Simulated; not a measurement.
# SiGe2 (quintet): wave-function methods side by side, cc-pVDZ

Aim: climb from Hartree-Fock through coupled cluster and multireference methods for SiGe2 (quintet) at one geometry and basis, and see what each rung misses.

Method: cc-pVDZ, core rule «outside noble gas», up to 33 orbitals frozen; program: unnamed code, Gaussian basis.

The runs, in order: UHF; CCSD(T) on ROHF; CCSD(T) on UHF; BCCD(T) on ROHF; CISD; CCSDT(Q) on ROHF; CCSDT(Q) on UHF; CASSCF and MRCISD+Q, 12 electrons in 11 orbitals; CASSCF and NEVPT2, 12 electrons in 11 orbitals.

32 further runs of the same task are left out: 22 that didn't finish, 10 set aside as unsound or not needed.

## 1. The geometry

The geometry is a PBE0/def2-TZVP stationary point (not a proven minimum) of the parent state, kept for this charge and spin. No spin-orbit coupling is included. The filled d shell of Ge may be among the frozen orbitals whatever the setting's name suggests; the logs give the count.

3 atoms, charge 0, spin multiplicity 5.

Atoms are counted from 1 here; the program's logs count them from 0.

Bond lengths: Ge1–Si2 2.290 Å, Si2–Ge3 2.290 Å. Angles: Ge1–Si2–Ge3 180.0°.

In the tables R marks a restricted open-shell determinant and U an unrestricted one; 'frontier' is the active space of 12 electrons in 11 orbitals; energies count from the table's Hartree-Fock row.

## 2. UHF

in.yaml

```yaml
crystal:
  periodic: [false, false, false]
  atoms:
    - {symbol: Ge, position_ang: [0.000000, 0.000000, 2.289900]}
    - {symbol: Si, position_ang: [0.000000, 0.000000, 0.000000]}
    - {symbol: Ge, position_ang: [0.000000, 0.000000, -2.289900]}
basis:
  gaussian: {orbitals: cc-pVDZ}
magnetization: {spin_polarized: true, initial_magnetization: 4}
hamiltonian: {xc: hf}
output: {orbitals: {seedname: orbitals}}
```

Run with:

```console
$ dft run in.yaml --threads 1 --pin off --events-out ev --progress --plain --max-ram 2393MiB
```

The log of the run:

```text
Functional definition: HF
  name "HF"
  cite "Fock, Z. Phys. 61, 126 (1930) doi:10.1007/BF01340294"
  parent pbe
  exchange = exact_x
  correlation = 0
843 factors; integrals over basis functions are off by at most 6.6e-4 eV
mean field evaluation 1: about -120803.5133 eV, gradient 5.5e0 eV
mean field evaluation 2: about -120803.5192 eV, gradient 5.5e0 eV
mean field evaluation 4: about -120804.4644 eV, gradient 1.9e0 eV
mean field evaluation 8: about -120804.7242 eV, gradient 1.9e-1 eV
mean field evaluation 16: about -120804.3905 eV, gradient 4.0e0 eV
mean field evaluation 32: about -120805.2076 eV, gradient 1.2e0 eV
mean field evaluation 64: about -120799.9821 eV, gradient 1.0e1 eV
mean field evaluation 96: about -120805.3347 eV, gradient 1.3e0 eV
mean field evaluation 128: about -120805.1362 eV, gradient 1.1e0 eV
mean field -120805.36317656 eV, -4439.5152119225 hartree, gradient 4.6e-6 eV, S^2 6.041821; 2 other end points of the search recorded, 0 dependent functions left out
reference -120805.36317656 eV, -4439.5152119225 hartree; 41, 37 occupied and 31, 35 virtual orbitals, 843 factors
Total energy: -120805.36317656 eV, -4439.5152119225 hartree
```

Wall time 13 s (1 thread of Arm Neoverse V1, shared host).

From the report: ⟨S²⟩ of the determinant 6.042 (pure quintet: 6.00).

## 3. CCSD(T) on ROHF

Edit in.yaml of step 2 so:

```diff
@@ -8,4 +8,4 @@
   gaussian: {orbitals: cc-pVDZ}
-magnetization: {spin_polarized: true, initial_magnetization: 4}
-hamiltonian: {xc: hf}
-output: {orbitals: {seedname: orbitals}}
+magnetization: {spin_polarized: false, initial_magnetization: 4}
+correlation: {method: ccsd_t, electrons: outside_noble_gas}
+output: {forces: true}
```

Launched as before.

The log of the run, shortened:

```text
Functional definition: HF
  name "HF"
  cite "Fock, Z. Phys. 61, 126 (1930) doi:10.1007/BF01340294"
  parent pbe
[...]
843 factors; integrals over basis functions are off by at most 6.6e-4 eV
[...]
mean field -120805.14826666 eV, -4439.5073141292 hartree, gradient 2.1e-6 eV, S^2 6.000000; 14 other end points of the search recorded, 0 dependent functions left out
[...]
determinant -120805.14826666 eV, -4439.5073141292 hartree, with singles and doubles -120811.31175230 eV, -4439.7338180487 hartree
determinant -120803.96433660 eV, -4439.4638055020 hartree, with singles and doubles -120810.79939538 eV, -4439.7149892792 hartree
determinant -120803.85644026 eV, -4439.4598403846 hartree, with singles and doubles -120810.84274411 eV, -4439.7165823155 hartree
determinant -120803.42529593 eV, -4439.4439961227 hartree, with singles and doubles -120809.43402522 eV, -4439.6648128512 hartree
[...]
33 core orbitals not correlated: weight in the atoms' cores, before any rotation towards them, 1.000 or more for the frozen orbitals, at most 0.000 for the correlated occupied ones
reference -120805.14826666 eV, -4439.5073141292 hartree; 8, 4 occupied and 31, 35 virtual orbitals, 843 factors
second order -5.07036613 eV of doubles, -0.10194895 eV of singles
cycle   1  -6.16346628 eV  change    4.4e-6 eV  update   3.1e-6
[...]
cycle   4  -6.16346344 eV  change   -8.0e-7 eV  update   1.9e-7
perturbative correction -0.31406385 eV, -0.0115416337 hartree
[...]
Total energy: -120811.62579395 eV, -4439.7453588667 hartree
Atom 0 at     0.000000     0.000000     2.289900 Å, force    -0.000000     0.000000     1.452146 eV/Å
Atom 1 at     0.000000     0.000000     0.000000 Å, force    -0.000000    -0.000000    -0.000004 eV/Å
Atom 2 at     0.000000     0.000000    -2.289900 Å, force    -0.000000    -0.000000    -1.452141 eV/Å
Dipole moment:     0.000000    -0.000000    -0.000000 e Å
```

It took 71 s on 1 thread of Arm Neoverse V1, shared host.

From the report: correlation -6.4775 eV; T1 0.026; largest double amplitude 0.10.

## 4. CCSD(T) on UHF

Edit in.yaml of step 3 so:

```diff
@@ -8,3 +8,3 @@
   gaussian: {orbitals: cc-pVDZ}
-magnetization: {spin_polarized: false, initial_magnetization: 4}
+magnetization: {spin_polarized: true, initial_magnetization: 4}
 correlation: {method: ccsd_t, electrons: outside_noble_gas}
```

Launched as before.

The log of the run, shortened:

```text
Functional definition: HF
  name "HF"
  cite "Fock, Z. Phys. 61, 126 (1930) doi:10.1007/BF01340294"
  parent pbe
[...]
843 factors; integrals over basis functions are off by at most 6.6e-4 eV
[...]
mean field -120805.36317656 eV, -4439.5152119225 hartree, gradient 6.3e-7 eV, S^2 6.041821; 15 other end points of the search recorded, 0 dependent functions left out
determinant -120805.36317656 eV, -4439.5152119225 hartree, with singles and doubles -120811.32623281 eV, -4439.7343501978 hartree
determinant -120804.72631299 eV, -4439.4918076180 hartree, with singles and doubles -120810.90133805 eV, -4439.7187356032 hartree
determinant -120803.80278512 eV, -4439.4578685948 hartree, with singles and doubles -120809.44979028 eV, -4439.6653922066 hartree
determinant -120802.54297992 eV, -4439.4115716076 hartree, with singles and doubles -120808.06904094 eV, -4439.6146506042 hartree
[...]
33 core orbitals not correlated: weight in the atoms' cores, before any rotation towards them, 1.000 or more for the frozen orbitals, at most 0.000 for the correlated occupied ones
reference -120805.36317656 eV, -4439.5152119225 hartree; 8, 4 occupied and 31, 35 virtual orbitals, 843 factors
second order -4.92190869 eV of doubles, -0.00000000 eV of singles
cycle   1  -5.96300303 eV  change    1.4e-6 eV  update   1.3e-6
[...]
cycle   3  -5.96300214 eV  change   -1.0e-7 eV  update   2.6e-7
perturbative correction -0.30646986 eV, -0.0112625595 hartree
[...]
Total energy: -120811.63264855 eV, -4439.7456107686 hartree
Atom 0 at     0.000000     0.000000     2.289900 Å, force     0.000000     0.000000     1.449444 eV/Å
Atom 1 at     0.000000     0.000000     0.000000 Å, force     0.000000     0.000000    -0.000005 eV/Å
Atom 2 at     0.000000     0.000000    -2.289900 Å, force     0.000000    -0.000000    -1.449439 eV/Å
Dipole moment:    -0.000000    -0.000000    -0.000000 e Å
```

Run time: 51 s. Hardware: 1 thread of Arm Neoverse V1, shared host.

From the report: ⟨S²⟩ of the determinant 6.042 (pure quintet: 6.00); correlation -6.2695 eV; T1 0.024; largest double amplitude 0.10.

## 5. BCCD(T) on ROHF

Edit in.yaml of step 4 so:

```diff
@@ -8,4 +8,3 @@
   gaussian: {orbitals: cc-pVDZ}
-magnetization: {spin_polarized: true, initial_magnetization: 4}
-correlation: {method: ccsd_t, electrons: outside_noble_gas}
-output: {forces: true}
+magnetization: {spin_polarized: false, initial_magnetization: 4}
+correlation: {method: bccd_t, electrons: outside_noble_gas}
```

Same command.

The log of the run, shortened:

```text
Functional definition: HF
  name "HF"
  cite "Fock, Z. Phys. 61, 126 (1930) doi:10.1007/BF01340294"
  parent pbe
[...]
843 factors; integrals over basis functions are off by at most 6.6e-4 eV
[...]
mean field -120805.14826666 eV, -4439.5073141292 hartree, gradient 2.1e-6 eV, S^2 6.000000; 14 other end points of the search recorded, 0 dependent functions left out
[...]
determinant -120805.14826666 eV, -4439.5073141292 hartree, with singles and doubles -120811.31175230 eV, -4439.7338180487 hartree
determinant -120803.96433660 eV, -4439.4638055020 hartree, with singles and doubles -120810.79939538 eV, -4439.7149892792 hartree
determinant -120803.85644026 eV, -4439.4598403846 hartree, with singles and doubles -120810.84274411 eV, -4439.7165823155 hartree
determinant -120803.42529593 eV, -4439.4439961227 hartree, with singles and doubles -120809.43402522 eV, -4439.6648128512 hartree
[...]
determinant -120805.14826666 eV, -4439.5073141292 hartree, with singles and doubles -120811.31173732 eV, -4439.7338174983 hartree
determinant -120803.96433660 eV, -4439.4638055020 hartree, with singles and doubles -120810.81776023 eV, -4439.7156641752 hartree
determinant -120803.85644026 eV, -4439.4598403846 hartree, with singles and doubles -120810.84279092 eV, -4439.7165840358 hartree
33 core orbitals not correlated: weight in the atoms' cores, before any rotation towards them, 1.000 or more for the frozen orbitals, at most 0.000 for the correlated occupied ones
reference -120805.14826666 eV, -4439.5073141292 hartree; 8, 4 occupied and 31, 35 virtual orbitals, 843 factors
second order -5.07036613 eV of doubles, -0.10194895 eV of singles
cycle   1  -6.15658626 eV  change    6.9e-3 eV  update   1.1e-2
[...]
cycle   8  -6.15445479 eV  change    1.4e-6 eV  update   5.9e-6
perturbative correction -0.32231622 eV, -0.0118449025 hartree
Total energy: -120811.62503766 eV, -4439.7453310734 hartree
```

Run time: 61 s. Hardware: 1 thread of Arm Neoverse V1, shared host.

From the report: correlation -6.4768 eV; largest double amplitude 0.10.

## 6. CISD

Edit in.yaml of step 5 so:

```diff
@@ -9,2 +9,2 @@
 magnetization: {spin_polarized: false, initial_magnetization: 4}
-correlation: {method: bccd_t, electrons: outside_noble_gas}
+correlation: {active_space: {ras: {orbitals: [4, 4, 31], electrons: 12, max_holes: 2, max_particles: 2}, fixed_orbitals: true}}
```

Launched as before.

The log of the run:

```text
Functional definition: HF
  name "HF"
  cite "Fock, Z. Phys. 61, 126 (1930) doi:10.1007/BF01340294"
  parent pbe
  exchange = exact_x
  correlation = 0
843 factors; integrals over basis functions are off by at most 6.6e-4 eV
mean field evaluation 1: about -120803.4869 eV, gradient 5.2e0 eV
mean field evaluation 2: about -120803.4918 eV, gradient 5.2e0 eV
mean field evaluation 4: about -120803.8458 eV, gradient 6.7e-1 eV
mean field evaluation 8: about -120803.8564 eV, gradient 3.0e-3 eV
mean field evaluation 16: about -120803.8564 eV, gradient 6.6e-4 eV
mean field evaluation 32: about -120805.1459 eV, gradient 2.6e-1 eV
mean field evaluation 64: about -120805.0533 eV, gradient 1.3e0 eV
mean field evaluation 96: about -120805.1344 eV, gradient 8.3e-1 eV
mean field -120805.14826666 eV, -4439.5073141292 hartree, gradient 2.1e-6 eV, S^2 6.000000; 11 other end points of the search recorded, 0 dependent functions left out
reference -120805.14826666 eV, -4439.5073141292 hartree; 41, 37 occupied and 31, 35 virtual orbitals, 843 factors
state -120810.69771815 eV, -4439.7112527098 hartree
Total energy: -120810.69771815 eV, -4439.7112527098 hartree
```

Run time: 31 s. Hardware: 1 thread of Arm Neoverse V1, shared host.

From the report: 52,069 determinants.

## 7. CCSDT(Q) on ROHF

Edit in.yaml of step 6 so:

```diff
@@ -9,2 +9,2 @@
 magnetization: {spin_polarized: false, initial_magnetization: 4}
-correlation: {active_space: {ras: {orbitals: [4, 4, 31], electrons: 12, max_holes: 2, max_particles: 2}, fixed_orbitals: true}}
+correlation: {method: ccsdt_q, electrons: outside_noble_gas}
```

Same command.

The log of the run, shortened:

```text
Functional definition: HF
  name "HF"
  cite "Fock, Z. Phys. 61, 126 (1930) doi:10.1007/BF01340294"
  parent pbe
[...]
1394 factors; integrals over basis functions are off by at most 1.3e-7 eV
[...]
mean field -120805.14835704 eV, -4439.5073174508 hartree, gradient 2.5e-6 eV, S^2 6.000000; 15 other end points of the search recorded, 0 dependent functions left out
[...]
determinant -120805.14835704 eV, -4439.5073174508 hartree, with singles and doubles -120811.31183497 eV, -4439.7338210868 hartree
determinant -120803.85652057 eV, -4439.4598433359 hartree, with singles and doubles -120810.84281678 eV, -4439.7165849864 hartree
determinant -120803.42537742 eV, -4439.4439991175 hartree, with singles and doubles -120809.43411008 eV, -4439.6648159699 hartree
determinant -120802.22346568 eV, -4439.3998296757 hartree, with singles and doubles -120808.88343845 eV, -4439.6445791609 hartree
[...]
determinant -120802.15759836 eV, -4439.3974090965 hartree, with singles and doubles -120808.41969211 eV, -4439.6275367971 hartree
determinant -120805.14835704 eV, -4439.5073174508 hartree, with singles and doubles -120811.31182011 eV, -4439.7338205408 hartree
determinant -120803.85652057 eV, -4439.4598433359 hartree, with singles and doubles -120810.84286397 eV, -4439.7165867203 hartree
33 core orbitals not correlated: weight in the atoms' cores, before any rotation towards them, 1.000 or more for the frozen orbitals, at most 0.000 for the correlated occupied ones
reference -120805.14835704 eV, -4439.5073174508 hartree; 8, 4 occupied and 31, 35 virtual orbitals, 1394 factors
second order -5.07035295 eV of doubles, -0.10194836 eV of singles
cycle   1  -5.86299372 eV  change   -6.9e-1 eV  update   1.1e-1
[...]
cycle  18  -6.53784505 eV  change   -6.4e-7 eV  update   1.1e-6
perturbative correction -0.02895811 eV, -0.0010641911 hartree
Total energy: -120811.71516020 eV, -4439.7486430158 hartree
```

It took 1.8 min on 1 thread of Arm Neoverse V1, shared host; peak memory 0.56 GiB.

From the report: correlation -6.5668 eV; T1 0.028; largest double amplitude 0.13.

## 8. CCSDT(Q) on UHF

Edit in.yaml of step 7 so:

```diff
@@ -8,3 +8,3 @@
   gaussian: {orbitals: cc-pVDZ}
-magnetization: {spin_polarized: false, initial_magnetization: 4}
+magnetization: {spin_polarized: true, initial_magnetization: 4}
 correlation: {method: ccsdt_q, electrons: outside_noble_gas}
```

Launched as before.

The log of the run, shortened:

```text
Functional definition: HF
  name "HF"
  cite "Fock, Z. Phys. 61, 126 (1930) doi:10.1007/BF01340294"
  parent pbe
[...]
1394 factors; integrals over basis functions are off by at most 1.3e-7 eV
[...]
mean field -120805.36326662 eV, -4439.5152152321 hartree, gradient 2.2e-6 eV, S^2 6.041821; 14 other end points of the search recorded, 0 dependent functions left out
determinant -120805.36326662 eV, -4439.5152152321 hartree, with singles and doubles -120811.32631602 eV, -4439.7343532555 hartree
determinant -120804.72639095 eV, -4439.4918104828 hartree, with singles and doubles -120810.90141271 eV, -4439.7187383469 hartree
determinant -120803.80286849 eV, -4439.4578716585 hartree, with singles and doubles -120809.44987575 eV, -4439.6653953475 hartree
determinant -120802.54305405 eV, -4439.4115743317 hartree, with singles and doubles -120808.06910723 eV, -4439.6146530404 hartree
[...]
determinant -120802.35832640 eV, -4439.4047857158 hartree, with singles and doubles -120808.43195345 eV, -4439.6279873931 hartree
determinant -120805.36326662 eV, -4439.5152152321 hartree, with singles and doubles -120811.32626410 eV, -4439.7343513476 hartree
determinant -120804.72639095 eV, -4439.4918104828 hartree, with singles and doubles -120810.91059663 eV, -4439.7190758499 hartree
33 core orbitals not correlated: weight in the atoms' cores, before any rotation towards them, 1.000 or more for the frozen orbitals, at most 0.000 for the correlated occupied ones
reference -120805.36326662 eV, -4439.5152152321 hartree; 8, 4 occupied and 31, 35 virtual orbitals, 1394 factors
second order -4.92189618 eV of doubles, -0.00000000 eV of singles
cycle   1  -5.62365065 eV  change   -7.0e-1 eV  update   1.1e-1
[...]
cycle  18  -6.33146229 eV  change   -2.9e-7 eV  update   1.2e-6
perturbative correction -0.02956309 eV, -0.0010864237 hartree
Total energy: -120811.72429200 eV, -4439.7489786033 hartree
```

It took 96 s on 1 thread of Arm Neoverse V1, shared host; peak memory 0.46 GiB.

From the report: ⟨S²⟩ of the determinant 6.042 (pure quintet: 6.00); correlation -6.3610 eV; T1 0.026; largest double amplitude 0.13.

## 9. CASSCF and MRCISD+Q, 12 electrons in 11 orbitals

Edit in.yaml of step 8 so:

```diff
@@ -8,3 +8,3 @@
   gaussian: {orbitals: cc-pVDZ}
-magnetization: {spin_polarized: true, initial_magnetization: 4}
-correlation: {method: ccsdt_q, electrons: outside_noble_gas}
+magnetization: {spin_polarized: false, initial_magnetization: 4}
+correlation: {method: fic_mrcisd_q, electrons: outside_noble_gas, active_space: {window: {electrons: 12, orbitals: 11}}}
```

The command is unchanged.

The log of the run, shortened:

```text
Functional definition: HF
  name "HF"
  cite "Fock, Z. Phys. 61, 126 (1930) doi:10.1007/BF01340294"
  parent pbe
[...]
843 factors; integrals over basis functions are off by at most 6.6e-4 eV
[...]
mean field -120805.14826666 eV, -4439.5073141292 hartree, gradient 2.1e-6 eV, S^2 6.000000; 11 other end points of the search recorded, 0 dependent functions left out
reference -120805.14826666 eV, -4439.5073141292 hartree; 41, 37 occupied and 31, 35 virtual orbitals, 843 factors
state -120806.70167847 eV, -4439.5644009603 hartree
contracted CI cycle   1: correlation 0.00000000 eV, 0.0000000000 hartree, residual 1.35e1 eV
contracted CI cycle   2: correlation -4.28372189 eV, -0.1574238757 hartree, residual 2.70e0 eV
contracted CI cycle   3: correlation -4.44535848 eV, -0.1633639110 hartree, residual 5.37e-1 eV
contracted CI cycle   4: correlation -4.45180546 eV, -0.1636008331 hartree, residual 1.13e-1 eV
contracted CI cycle   5: correlation -4.45210423 eV, -0.1636118128 hartree, residual 2.82e-2 eV
contracted CI cycle   6: correlation -4.45212274 eV, -0.1636124929 hartree, residual 6.71e-3 eV
contracted CI cycle   7: correlation -4.45212374 eV, -0.1636125297 hartree, residual 1.61e-3 eV
contracted CI cycle   8: correlation -4.45212380 eV, -0.1636125318 hartree, residual 3.68e-4 eV
state -120806.70167847 eV, -4439.5644009603 hartree; corrected -120811.67715002 eV, -4439.7472461672 hartree
Total energy: -120811.67715002 eV, -4439.7472461672 hartree
```

It took 47 s on 1 thread of Arm Neoverse V1, shared host; peak memory 0.94 GiB.

From the report: 6,812 determinants; active occupations 1.99, 1.98, 1.96, 1.95, 1.00, 1.00, 0.97, 0.97, 0.07, 0.06, 0.06.

## 10. CASSCF and NEVPT2, 12 electrons in 11 orbitals

Edit in.yaml of step 9 so:

```diff
@@ -9,2 +9,2 @@
 magnetization: {spin_polarized: false, initial_magnetization: 4}
-correlation: {method: fic_mrcisd_q, electrons: outside_noble_gas, active_space: {window: {electrons: 12, orbitals: 11}}}
+correlation: {method: sc_nevpt2, electrons: outside_noble_gas, active_space: {window: {electrons: 12, orbitals: 11}}}
```

Launched as before.

The log of the run, shortened:

```text
Functional definition: HF
  name "HF"
  cite "Fock, Z. Phys. 61, 126 (1930) doi:10.1007/BF01340294"
  parent pbe
[...]
843 factors; integrals over basis functions are off by at most 6.6e-4 eV
[...]
mean field -120805.14826666 eV, -4439.5073141292 hartree, gradient 2.1e-6 eV, S^2 6.000000; 11 other end points of the search recorded, 0 dependent functions left out
reference -120805.14826666 eV, -4439.5073141292 hartree; 41, 37 occupied and 31, 35 virtual orbitals, 843 factors
state -120806.70167847 eV, -4439.5644009603 hartree
state -120806.70167847 eV, -4439.5644009603 hartree; corrected -120810.57013067 eV, -4439.7065639567 hartree
Total energy: -120810.57013067 eV, -4439.7065639567 hartree
```

Wall time 39 s (1 thread of Arm Neoverse V1, shared host).

From the report: 6,812 determinants; active occupations 1.99, 1.98, 1.96, 1.95, 1.00, 1.00, 0.97, 0.97, 0.07, 0.06, 0.06.

## 11. The ladder

No level here is safe as a reference; RCCSDT(Q) serves as a yardstick only. Rows without a time come out of other runs: HF, MP2 and CCSD of CCSD(T), CCSDT of CCSDT(Q), CASSCF and MRCISD of the multireference runs. The times of RCCSD(T), UCCSD(T) include forces.

| method | energy from the lowest RHF (meV) | from RCCSDT(Q) (meV) | time |
| --- | --- | --- | --- |
| RHF | 0.0 | +6566.9 |  |
| UHF | -214.9 | +6352.0 |  |
| RMP2 | -5172.3 | +1394.6 |  |
| UMP2 | -5136.8 | +1430.1 |  |
| CISD | -5549.5 | +1017.4 | 31 s |
| RCCSD | -6163.5 | +403.4 |  |
| UCCSD | -6177.9 | +389.0 |  |
| RCCSD(T) | -6477.5 | +89.4 | 71 s |
| UCCSD(T) | -6484.4 | +82.5 | 51 s |
| BCCD(T) | -6476.8 | +90.1 | 61 s |
| RCCSDT | -6537.9 | +29.0 |  |
| UCCSDT | -6546.5 | +20.4 |  |
| RCCSDT(Q) | -6566.9 | 0 | 1.8 min |
| UCCSDT(Q) | -6576.0 | -9.1 | 96 s |
| CASSCF frontier | -1553.4 | +5013.5 |  |
| NEVPT2 frontier | -5421.9 | +1145.0 | 39 s |
| MRCISD frontier | -6005.5 | +561.4 |  |
| MRCISD+Q frontier | -6528.9 | +38.0 | 47 s |

Among the levels timed on like hardware and quicker than the yardstick, those that no quicker one beats, quickest first: CISD (31 s, +1017.4 meV); MRCISD+Q frontier (47 s, +38.0 meV); UCCSDT(Q) (96 s, -9.1 meV).

## 12. Results

| quantity | value |
| --- | --- |
| RCCSDT(Q) below the RHF energy | -6.5669 eV |
| RMP2 from RCCSDT(Q) | +1394.6 meV |
| UMP2 from RCCSDT(Q) | +1430.1 meV |
| RCCSD from RCCSDT(Q) | +403.4 meV |
| RCCSD(T) from RCCSDT(Q) | +89.4 meV |
| UCCSD(T) from RCCSDT(Q) | +82.5 meV |
| UCCSDT(Q) from RCCSDT(Q) | -9.1 meV |
| NEVPT2 frontier from RCCSDT(Q) | +1145.0 meV |
| MRCISD+Q frontier from RCCSDT(Q) | +38.0 meV |
| T1 diagnostic | 0.026 |

In words: RCCSD(T) lands +89.4 meV from the yardstick (1.4 % of the correlation energy).
